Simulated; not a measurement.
# CHClGe (singlet): B2PLYP, PBE-QIDH over a scan of the distance Ge2–Cl3, cc-pVDZ

How well do these functionals follow the top wave-function level for CHClGe (singlet) over a scan of the distance Ge2–Cl3?

Computed with an electronic-structure code, Gaussian basis. Level: cc-pVDZ, all electrons in the functionals, frozen cores in the correlation of double hybrids and RPA.

Plan: B2PLYP, PBE-QIDH, at 1.738 Å; 1.904 Å; 2.126 Å; 2.389 Å; 2.577 Å; 2.896 Å; 3.399 Å; 4.031 Å; 4.564 Å; 5.833 Å; 7.268 Å.

32 further runs of the same task are left out: 30 that didn't finish, 2 set aside as unsound or not needed.

## Step 1: The geometry

The geometry derives from a PBE0/def2-TZVP stationary point (not a proven minimum). One bond is set to the value named and the two fragments are kept rigid. No spin-orbit coupling is included. The filled d shell of Ge may be among the frozen orbitals whatever the setting's name suggests; the logs give the count.

4 atoms, charge 0, spin multiplicity 1.

Atoms are counted from 1 here; the program's logs count them from 0.

Bond lengths: C1–Ge2 1.736 Å, C1–H4 1.087 Å, Ge2–Cl3 2.126 Å. Angles: Ge2–C1–H4 133.7°, C1–Ge2–Cl3 129.0°.

No dispersion term is added.

The geometry shown and the zero of energy belong to the point 2.126 Å. The yardstick, UCCSD(T), and other wave-function levels (R restricted, U unrestricted, valence and pair active spaces) come from earlier runs.

## Step 2: B2PLYP, 1.738 Å

Input file in.yaml:

```yaml
crystal:
  periodic: [false, false, false]
  atoms:
    - {symbol: C, position_ang: [0.000000, -0.818462, 1.718404]}
    - {symbol: Ge, position_ang: [0.000000, 0.232437, 0.336737]}
    - {symbol: Cl, position_ang: [0.000000, -0.180534, -1.351486]}
    - {symbol: H, position_ang: [0.000000, -0.648302, 2.792220]}
basis:
  gaussian: {orbitals: cc-pVDZ}
magnetization: {spin_polarized: true, initial_magnetization: 0}
hamiltonian: {xc: {name: B2PLYP}}
correlation: {electrons: outside_noble_gas}
```

The run is started by

```
$ dft run in.yaml --threads 1 --pin off --events-out ev --progress --plain --max-ram 2393MiB
```

Log:

```text
Functional definition: B2PLYP
  name "B2PLYP"
  cite "Grimme, J. Chem. Phys. 124, 034108 (2006) doi:10.1063/1.2148954"
  cite "Becke, Phys. Rev. A 38, 3098 (1988) doi:10.1103/PhysRevA.38.3098"
  cite "Lee, Yang & Parr, Phys. Rev. B 37, 785 (1988) doi:10.1103/PhysRevB.37.785"
  parameter a = 0.53
  parameter c = 0.27
  exchange = (1 - a)*b88_x + a*exact_x
  correlation = (1 - c)*lyp_c + c*(mp2_os + mp2_ss)
705 factors; integrals over basis functions are off by at most 6.9e-4 eV
mean field evaluation 1: about -70059.8618 eV, gradient 3.5e1 eV
mean field evaluation 2: about -70059.8675 eV, gradient 3.5e1 eV
mean field evaluation 4: about -70067.6682 eV, gradient 4.9e0 eV
mean field evaluation 8: about -70067.9142 eV, gradient 8.7e-2 eV
mean field evaluation 16: about -70067.9141 eV, gradient 1.1e-4 eV
mean field evaluation 32: about -70068.0320 eV, gradient 1.7e-6 eV
mean field evaluation 64: about -70068.0320 eV, gradient 7.4e-6 eV
mean field evaluation 96: about -70067.3428 eV, gradient 4.3e0 eV
mean field evaluation 128: about -70067.2503 eV, gradient 7.6e-1 eV
mean field -70068.03202555 eV, -2574.9526831212 hartree, gradient 1.7e-6 eV, S^2 0.504820; 11 other end points of the search recorded, 0 dependent functions left out
20 core orbitals not correlated: weight in the atoms' cores, before any rotation towards them, 0.979 or more for the frozen orbitals, at most 0.019 for the correlated occupied ones
reference -70068.03215051 eV, -2574.9526877132 hartree; 8, 8 occupied and 36, 36 virtual orbitals, 705 factors
second order -11.38179761 eV of doubles, -0.00000000 eV of singles
Total energy: -70071.10523586 eV, -2575.0656215170 hartree
```

Run time: 22 s. Hardware: 1 thread of Intel Xeon Platinum 8488C, shared host.

From the report: ⟨S²⟩ of the determinant 0.505 (pure singlet: 0.00). The determinant is far from a pure spin state, so its energy mixes those of several spin states (harmless only where they are near-degenerate, as at dissociation).

## Step 3: B2PLYP, 1.904 Å

Input file in.yaml:

```yaml
crystal:
  periodic: [false, false, false]
  atoms:
    - {symbol: C, position_ang: [0.000000, -0.806915, 1.765606]}
    - {symbol: Ge, position_ang: [0.000000, 0.243984, 0.383939]}
    - {symbol: Cl, position_ang: [0.000000, -0.208432, -1.465530]}
    - {symbol: H, position_ang: [0.000000, -0.636755, 2.839422]}
basis:
  gaussian: {orbitals: cc-pVDZ}
magnetization: {spin_polarized: true, initial_magnetization: 0}
hamiltonian: {xc: {name: B2PLYP}}
correlation: {electrons: outside_noble_gas}
```

Same command.

Log, cut to the lines that bear on the results:

```text
Functional definition: B2PLYP
  name "B2PLYP"
  cite "Grimme, J. Chem. Phys. 124, 034108 (2006) doi:10.1063/1.2148954"
  cite "Becke, Phys. Rev. A 38, 3098 (1988) doi:10.1103/PhysRevA.38.3098"
  cite "Lee, Yang & Parr, Phys. Rev. B 37, 785 (1988) doi:10.1103/PhysRevB.37.785"
[...]
703 factors; integrals over basis functions are off by at most 6.9e-4 eV
[...]
mean field -70070.08226959 eV, -2575.0280282000 hartree, gradient 2.2e-6 eV, S^2 0.531076; 11 other end points of the search recorded, 0 dependent functions left out
20 core orbitals not correlated: weight in the atoms' cores, before any rotation towards them, 0.992 or more for the frozen orbitals, at most 0.007 for the correlated occupied ones
reference -70070.08239513 eV, -2575.0280328133 hartree; 8, 8 occupied and 36, 36 virtual orbitals, 703 factors
second order -11.37271310 eV of doubles, -0.00000000 eV of singles
Total energy: -70073.15302766 eV, -2575.1408764776 hartree
```

Run time: 17 s. Hardware: 1 thread of Intel Xeon Platinum 8488C, shared host.

From the report: ⟨S²⟩ of the determinant 0.531 (pure singlet: 0.00). The determinant is far from a pure spin state, so its energy mixes those of several spin states (harmless only where they are near-degenerate, as at dissociation).

## Step 4: B2PLYP, 2.126 Å

Input file in.yaml:

```yaml
crystal:
  periodic: [false, false, false]
  atoms:
    - {symbol: C, position_ang: [0.000000, -0.791461, 1.828783]}
    - {symbol: Ge, position_ang: [0.000000, 0.259438, 0.447116]}
    - {symbol: Cl, position_ang: [0.000000, -0.245771, -1.618173]}
    - {symbol: H, position_ang: [0.000000, -0.621301, 2.902599]}
basis:
  gaussian: {orbitals: cc-pVDZ}
magnetization: {spin_polarized: true, initial_magnetization: 0}
hamiltonian: {xc: {name: B2PLYP}}
correlation: {electrons: outside_noble_gas}
```

Same command.

Log, cut to the lines that bear on the results:

```text
Functional definition: B2PLYP
  name "B2PLYP"
  cite "Grimme, J. Chem. Phys. 124, 034108 (2006) doi:10.1063/1.2148954"
  cite "Becke, Phys. Rev. A 38, 3098 (1988) doi:10.1103/PhysRevA.38.3098"
  cite "Lee, Yang & Parr, Phys. Rev. B 37, 785 (1988) doi:10.1103/PhysRevB.37.785"
[...]
700 factors; integrals over basis functions are off by at most 6.9e-4 eV
[...]
mean field -70070.86149978 eV, -2575.0566643810 hartree, gradient 2.8e-6 eV, S^2 0.635394; 12 other end points of the search recorded, 0 dependent functions left out
20 core orbitals not correlated: weight in the atoms' cores, before any rotation towards them, 0.997 or more for the frozen orbitals, at most 0.002 for the correlated occupied ones
reference -70070.86162453 eV, -2575.0566689657 hartree; 8, 8 occupied and 36, 36 virtual orbitals, 700 factors
second order -11.21761495 eV of doubles, -0.00000000 eV of singles
Total energy: -70073.89038057 eV, -2575.1679736971 hartree
```

Wall time 17 s (1 thread of Intel Xeon Platinum 8488C, shared host).

From the report: ⟨S²⟩ of the determinant 0.635 (pure singlet: 0.00). The determinant is far from a pure spin state, so its energy mixes those of several spin states (harmless only where they are near-degenerate, as at dissociation).

## Step 5: B2PLYP, 2.389 Å

Input file in.yaml:

```yaml
crystal:
  periodic: [false, false, false]
  atoms:
    - {symbol: C, position_ang: [0.000000, -0.773181, 1.903514]}
    - {symbol: Ge, position_ang: [0.000000, 0.277718, 0.521847]}
    - {symbol: Cl, position_ang: [0.000000, -0.289939, -1.798732]}
    - {symbol: H, position_ang: [0.000000, -0.603021, 2.977330]}
basis:
  gaussian: {orbitals: cc-pVDZ}
magnetization: {spin_polarized: true, initial_magnetization: 0}
hamiltonian: {xc: {name: B2PLYP}}
correlation: {electrons: outside_noble_gas}
```

The command is unchanged.

Log, cut to the lines that bear on the results:

```text
Functional definition: B2PLYP
  name "B2PLYP"
  cite "Grimme, J. Chem. Phys. 124, 034108 (2006) doi:10.1063/1.2148954"
  cite "Becke, Phys. Rev. A 38, 3098 (1988) doi:10.1103/PhysRevA.38.3098"
  cite "Lee, Yang & Parr, Phys. Rev. B 37, 785 (1988) doi:10.1103/PhysRevB.37.785"
[...]
700 factors; integrals over basis functions are off by at most 6.9e-4 eV
[...]
mean field -70070.65508475 eV, -2575.0490787687 hartree, gradient 6.6e-6 eV, S^2 0.749197; 11 other end points of the search recorded, 0 dependent functions left out
20 core orbitals not correlated: weight in the atoms' cores, before any rotation towards them, 0.997 or more for the frozen orbitals, at most 0.002 for the correlated occupied ones
reference -70070.65521012 eV, -2575.0490833758 hartree; 8, 8 occupied and 36, 36 virtual orbitals, 700 factors
second order -11.00909864 eV of doubles, -0.00000000 eV of singles
Total energy: -70073.62766675 eV, -2575.1583191423 hartree
```

Run time: 16 s. Hardware: 1 thread of Intel Xeon Platinum 8488C, shared host.

From the report: ⟨S²⟩ of the determinant 0.749 (pure singlet: 0.00). The determinant is far from a pure spin state, so its energy mixes those of several spin states (harmless only where they are near-degenerate, as at dissociation).

From 2.126 Å: +25.3 kJ/mol.

## Step 6: B2PLYP, 2.577 Å

Input file in.yaml:

```yaml
crystal:
  periodic: [false, false, false]
  atoms:
    - {symbol: C, position_ang: [0.000000, -0.760104, 1.956971]}
    - {symbol: Ge, position_ang: [0.000000, 0.290795, 0.575304]}
    - {symbol: Cl, position_ang: [0.000000, -0.321534, -1.927891]}
    - {symbol: H, position_ang: [0.000000, -0.589944, 3.030787]}
basis:
  gaussian: {orbitals: cc-pVDZ}
magnetization: {spin_polarized: true, initial_magnetization: 0}
hamiltonian: {xc: {name: B2PLYP}}
correlation: {electrons: outside_noble_gas}
```

The command is unchanged.

Log, cut to the lines that bear on the results:

```text
Functional definition: B2PLYP
  name "B2PLYP"
  cite "Grimme, J. Chem. Phys. 124, 034108 (2006) doi:10.1063/1.2148954"
  cite "Becke, Phys. Rev. A 38, 3098 (1988) doi:10.1103/PhysRevA.38.3098"
  cite "Lee, Yang & Parr, Phys. Rev. B 37, 785 (1988) doi:10.1103/PhysRevB.37.785"
[...]
700 factors; integrals over basis functions are off by at most 6.9e-4 eV
[...]
mean field -70070.25187547 eV, -2575.0342611008 hartree, gradient 2.8e-6 eV, S^2 0.815895; 10 other end points of the search recorded, 0 dependent functions left out
20 core orbitals not correlated: weight in the atoms' cores, before any rotation towards them, 0.997 or more for the frozen orbitals, at most 0.002 for the correlated occupied ones
reference -70070.25200203 eV, -2575.0342657521 hartree; 8, 8 occupied and 36, 36 virtual orbitals, 700 factors
second order -10.91356879 eV of doubles, -0.00000000 eV of singles
Total energy: -70073.19866561 eV, -2575.1425536411 hartree
```

It took 20 s on 1 thread of Intel Xeon Platinum 8488C, shared host.

From the report: ⟨S²⟩ of the determinant 0.816 (pure singlet: 0.00). The determinant is far from a pure spin state, so its energy mixes those of several spin states (harmless only where they are near-degenerate, as at dissociation).

From 2.126 Å: +66.7 kJ/mol.

## Step 7: B2PLYP, 2.896 Å

Input file in.yaml:

```yaml
crystal:
  periodic: [false, false, false]
  atoms:
    - {symbol: C, position_ang: [0.000000, -0.737915, 2.047677]}
    - {symbol: Ge, position_ang: [0.000000, 0.312984, 0.666010]}
    - {symbol: Cl, position_ang: [0.000000, -0.375144, -2.147048]}
    - {symbol: H, position_ang: [0.000000, -0.567755, 3.121493]}
basis:
  gaussian: {orbitals: cc-pVDZ}
magnetization: {spin_polarized: true, initial_magnetization: 0}
hamiltonian: {xc: {name: B2PLYP}}
correlation: {electrons: outside_noble_gas}
```

Same command.

Log, cut to the lines that bear on the results:

```text
Functional definition: B2PLYP
  name "B2PLYP"
  cite "Grimme, J. Chem. Phys. 124, 034108 (2006) doi:10.1063/1.2148954"
  cite "Becke, Phys. Rev. A 38, 3098 (1988) doi:10.1103/PhysRevA.38.3098"
  cite "Lee, Yang & Parr, Phys. Rev. B 37, 785 (1988) doi:10.1103/PhysRevB.37.785"
[...]
701 factors; integrals over basis functions are off by at most 7.0e-4 eV
[...]
mean field -70069.50581586 eV, -2575.0068439159 hartree, gradient 1.4e-6 eV, S^2 0.934774; 11 other end points of the search recorded, 0 dependent functions left out
20 core orbitals not correlated: weight in the atoms' cores, before any rotation towards them, 0.998 or more for the frozen orbitals, at most 0.002 for the correlated occupied ones
reference -70069.50594499 eV, -2575.0068486614 hartree; 8, 8 occupied and 36, 36 virtual orbitals, 701 factors
second order -10.76265838 eV of doubles, -0.00000000 eV of singles
Total energy: -70072.41186275 eV, -2575.1136391695 hartree
```

Run time: 15 s. Hardware: 1 thread of Intel Xeon Platinum 8488C, shared host.

From the report: ⟨S²⟩ of the determinant 0.935 (pure singlet: 0.00). The determinant is far from a pure spin state, so its energy mixes those of several spin states (harmless only where they are near-degenerate, as at dissociation).

From 2.126 Å: +142.7 kJ/mol.

## Step 8: B2PLYP, 3.399 Å

Input file in.yaml:

```yaml
crystal:
  periodic: [false, false, false]
  atoms:
    - {symbol: C, position_ang: [0.000000, -0.702929, 2.190703]}
    - {symbol: Ge, position_ang: [0.000000, 0.347970, 0.809036]}
    - {symbol: Cl, position_ang: [0.000000, -0.459677, -2.492616]}
    - {symbol: H, position_ang: [0.000000, -0.532769, 3.264519]}
basis:
  gaussian: {orbitals: cc-pVDZ}
magnetization: {spin_polarized: true, initial_magnetization: 0}
hamiltonian: {xc: {name: B2PLYP}}
correlation: {electrons: outside_noble_gas}
```

The command is unchanged.

Log, cut to the lines that bear on the results:

```text
Functional definition: B2PLYP
  name "B2PLYP"
  cite "Grimme, J. Chem. Phys. 124, 034108 (2006) doi:10.1063/1.2148954"
  cite "Becke, Phys. Rev. A 38, 3098 (1988) doi:10.1103/PhysRevA.38.3098"
  cite "Lee, Yang & Parr, Phys. Rev. B 37, 785 (1988) doi:10.1103/PhysRevB.37.785"
[...]
702 factors; integrals over basis functions are off by at most 7.0e-4 eV
[...]
mean field -70068.98568430 eV, -2574.9877294339 hartree, gradient 2.3e-6 eV, S^2 1.049472; 13 other end points of the search recorded, 0 dependent functions left out
20 core orbitals not correlated: weight in the atoms' cores, before any rotation towards them, 0.998 or more for the frozen orbitals, at most 0.002 for the correlated occupied ones
reference -70068.98582041 eV, -2574.9877344355 hartree; 8, 8 occupied and 36, 36 virtual orbitals, 702 factors
second order -10.25648765 eV of doubles, -0.00000000 eV of singles
Total energy: -70071.75507207 eV, -2575.0895025572 hartree
```

It took 21 s on 1 thread of Intel Xeon Platinum 8488C, shared host.

From the report: ⟨S²⟩ of the determinant 1.049 (pure singlet: 0.00). The determinant is far from a pure spin state, so its energy mixes those of several spin states (harmless only where they are near-degenerate, as at dissociation).

From 2.126 Å: +206.0 kJ/mol.

## Step 9: B2PLYP, 4.031 Å

Input file in.yaml:

```yaml
crystal:
  periodic: [false, false, false]
  atoms:
    - {symbol: C, position_ang: [0.000000, -0.658969, 2.370410]}
    - {symbol: Ge, position_ang: [0.000000, 0.391930, 0.988743]}
    - {symbol: Cl, position_ang: [0.000000, -0.565888, -2.926809]}
    - {symbol: H, position_ang: [0.000000, -0.488809, 3.444226]}
basis:
  gaussian: {orbitals: cc-pVDZ}
magnetization: {spin_polarized: true, initial_magnetization: 0}
hamiltonian: {xc: {name: B2PLYP}}
correlation: {electrons: outside_noble_gas}
```

The command is unchanged.

Log, cut to the lines that bear on the results:

```text
Functional definition: B2PLYP
  name "B2PLYP"
  cite "Grimme, J. Chem. Phys. 124, 034108 (2006) doi:10.1063/1.2148954"
  cite "Becke, Phys. Rev. A 38, 3098 (1988) doi:10.1103/PhysRevA.38.3098"
  cite "Lee, Yang & Parr, Phys. Rev. B 37, 785 (1988) doi:10.1103/PhysRevB.37.785"
[...]
702 factors; integrals over basis functions are off by at most 7.0e-4 eV
[...]
mean field -70068.83275093 eV, -2574.9821092362 hartree, gradient 2.0e-6 eV, S^2 1.101144; 12 other end points of the search recorded, 0 dependent functions left out
20 core orbitals not correlated: weight in the atoms' cores, before any rotation towards them, 0.998 or more for the frozen orbitals, at most 0.002 for the correlated occupied ones
reference -70068.83289447 eV, -2574.9821145111 hartree; 8, 8 occupied and 36, 36 virtual orbitals, 702 factors
second order -10.00718140 eV of doubles, -0.00000000 eV of singles
Total energy: -70071.53483345 eV, -2575.0814089371 hartree
```

Run time: 20 s. Hardware: 1 thread of Intel Xeon Platinum 8488C, shared host.

From the report: ⟨S²⟩ of the determinant 1.101 (pure singlet: 0.00). The determinant is far from a pure spin state, so its energy mixes those of several spin states (harmless only where they are near-degenerate, as at dissociation).

From 2.126 Å: +227.3 kJ/mol.

## Step 10: B2PLYP, 4.564 Å

Input file in.yaml:

```yaml
crystal:
  periodic: [false, false, false]
  atoms:
    - {symbol: C, position_ang: [0.000000, -0.621895, 2.521966]}
    - {symbol: Ge, position_ang: [0.000000, 0.429004, 1.140299]}
    - {symbol: Cl, position_ang: [0.000000, -0.655463, -3.292987]}
    - {symbol: H, position_ang: [0.000000, -0.451735, 3.595782]}
basis:
  gaussian: {orbitals: cc-pVDZ}
magnetization: {spin_polarized: true, initial_magnetization: 0}
hamiltonian: {xc: {name: B2PLYP}}
correlation: {electrons: outside_noble_gas}
```

Launched as before.

Log, cut to the lines that bear on the results:

```text
Functional definition: B2PLYP
  name "B2PLYP"
  cite "Grimme, J. Chem. Phys. 124, 034108 (2006) doi:10.1063/1.2148954"
  cite "Becke, Phys. Rev. A 38, 3098 (1988) doi:10.1103/PhysRevA.38.3098"
  cite "Lee, Yang & Parr, Phys. Rev. B 37, 785 (1988) doi:10.1103/PhysRevB.37.785"
[...]
703 factors; integrals over basis functions are off by at most 7.0e-4 eV
[...]
mean field -70068.81137667 eV, -2574.9813237465 hartree, gradient 8.2e-10 eV, S^2 1.107960; 9 other end points of the search recorded, 0 dependent functions left out
20 core orbitals not correlated: weight in the atoms' cores, before any rotation towards them, 0.998 or more for the frozen orbitals, at most 0.002 for the correlated occupied ones
reference -70068.81152682 eV, -2574.9813292645 hartree; 8, 8 occupied and 36, 36 virtual orbitals, 703 factors
second order -9.95673858 eV of doubles, -0.00000000 eV of singles
Total energy: -70071.49984624 eV, -2575.0801231808 hartree
```

Wall time 24 s (1 thread of Intel Xeon Platinum 8488C, shared host).

From the report: ⟨S²⟩ of the determinant 1.108 (pure singlet: 0.00). The determinant is far from a pure spin state, so its energy mixes those of several spin states (harmless only where they are near-degenerate, as at dissociation).

From 2.126 Å: +230.7 kJ/mol.

## Step 11: B2PLYP, 5.833 Å

Input file in.yaml:

```yaml
crystal:
  periodic: [false, false, false]
  atoms:
    - {symbol: C, position_ang: [0.000000, -0.533628, 2.882802]}
    - {symbol: Ge, position_ang: [0.000000, 0.517271, 1.501135]}
    - {symbol: Cl, position_ang: [0.000000, -0.868726, -4.164808]}
    - {symbol: H, position_ang: [0.000000, -0.363468, 3.956618]}
basis:
  gaussian: {orbitals: cc-pVDZ}
magnetization: {spin_polarized: true, initial_magnetization: 0}
hamiltonian: {xc: {name: B2PLYP}}
correlation: {electrons: outside_noble_gas}
```

The command is unchanged.

Log, cut to the lines that bear on the results:

```text
Functional definition: B2PLYP
  name "B2PLYP"
  cite "Grimme, J. Chem. Phys. 124, 034108 (2006) doi:10.1063/1.2148954"
  cite "Becke, Phys. Rev. A 38, 3098 (1988) doi:10.1103/PhysRevA.38.3098"
  cite "Lee, Yang & Parr, Phys. Rev. B 37, 785 (1988) doi:10.1103/PhysRevB.37.785"
[...]
700 factors; integrals over basis functions are off by at most 7.0e-4 eV
[...]
mean field -70068.80297261 eV, -2574.9810149028 hartree, gradient 1.5e-10 eV, S^2 1.108572; 9 other end points of the search recorded, 0 dependent functions left out
20 core orbitals not correlated: weight in the atoms' cores, before any rotation towards them, 0.998 or more for the frozen orbitals, at most 0.002 for the correlated occupied ones
reference -70068.80313585 eV, -2574.9810209020 hartree; 8, 8 occupied and 36, 36 virtual orbitals, 700 factors
second order -9.94646604 eV of doubles, -0.00000000 eV of singles
Total energy: -70071.48868168 eV, -2575.0797128909 hartree
```

Wall time 28 s (1 thread of Intel Xeon Platinum 8488C, shared host).

From the report: ⟨S²⟩ of the determinant 1.109 (pure singlet: 0.00). The determinant is far from a pure spin state, so its energy mixes those of several spin states (harmless only where they are near-degenerate, as at dissociation).

From 2.126 Å: +231.7 kJ/mol.

## Step 12: B2PLYP, 7.268 Å

Input file in.yaml:

```yaml
crystal:
  periodic: [false, false, false]
  atoms:
    - {symbol: C, position_ang: [0.000000, -0.433815, 3.290838]}
    - {symbol: Ge, position_ang: [0.000000, 0.617084, 1.909171]}
    - {symbol: Cl, position_ang: [0.000000, -1.109888, -5.150672]}
    - {symbol: H, position_ang: [0.000000, -0.263655, 4.364654]}
basis:
  gaussian: {orbitals: cc-pVDZ}
magnetization: {spin_polarized: true, initial_magnetization: 0}
hamiltonian: {xc: {name: B2PLYP}}
correlation: {electrons: outside_noble_gas}
```

Launched as before.

Log, cut to the lines that bear on the results:

```text
Functional definition: B2PLYP
  name "B2PLYP"
  cite "Grimme, J. Chem. Phys. 124, 034108 (2006) doi:10.1063/1.2148954"
  cite "Becke, Phys. Rev. A 38, 3098 (1988) doi:10.1103/PhysRevA.38.3098"
  cite "Lee, Yang & Parr, Phys. Rev. B 37, 785 (1988) doi:10.1103/PhysRevB.37.785"
[...]
700 factors; integrals over basis functions are off by at most 7.0e-4 eV
[...]
mean field -70068.80176772 eV, -2574.9809706240 hartree, gradient 1.9e-10 eV, S^2 1.108631; 9 other end points of the search recorded, 0 dependent functions left out
20 core orbitals not correlated: weight in the atoms' cores, before any rotation towards them, 0.998 or more for the frozen orbitals, at most 0.002 for the correlated occupied ones
reference -70068.80194494 eV, -2574.9809771369 hartree; 8, 8 occupied and 36, 36 virtual orbitals, 700 factors
second order -9.94539869 eV of doubles, -0.00000000 eV of singles
Total energy: -70071.48720259 eV, -2575.0796585353 hartree
```

Run time: 29 s. Hardware: 1 thread of Intel Xeon Platinum 8488C, shared host.

From the report: ⟨S²⟩ of the determinant 1.109 (pure singlet: 0.00). The determinant is far from a pure spin state, so its energy mixes those of several spin states (harmless only where they are near-degenerate, as at dissociation).

From 2.126 Å: +231.9 kJ/mol.

(Part 1 of 2 ends here.)
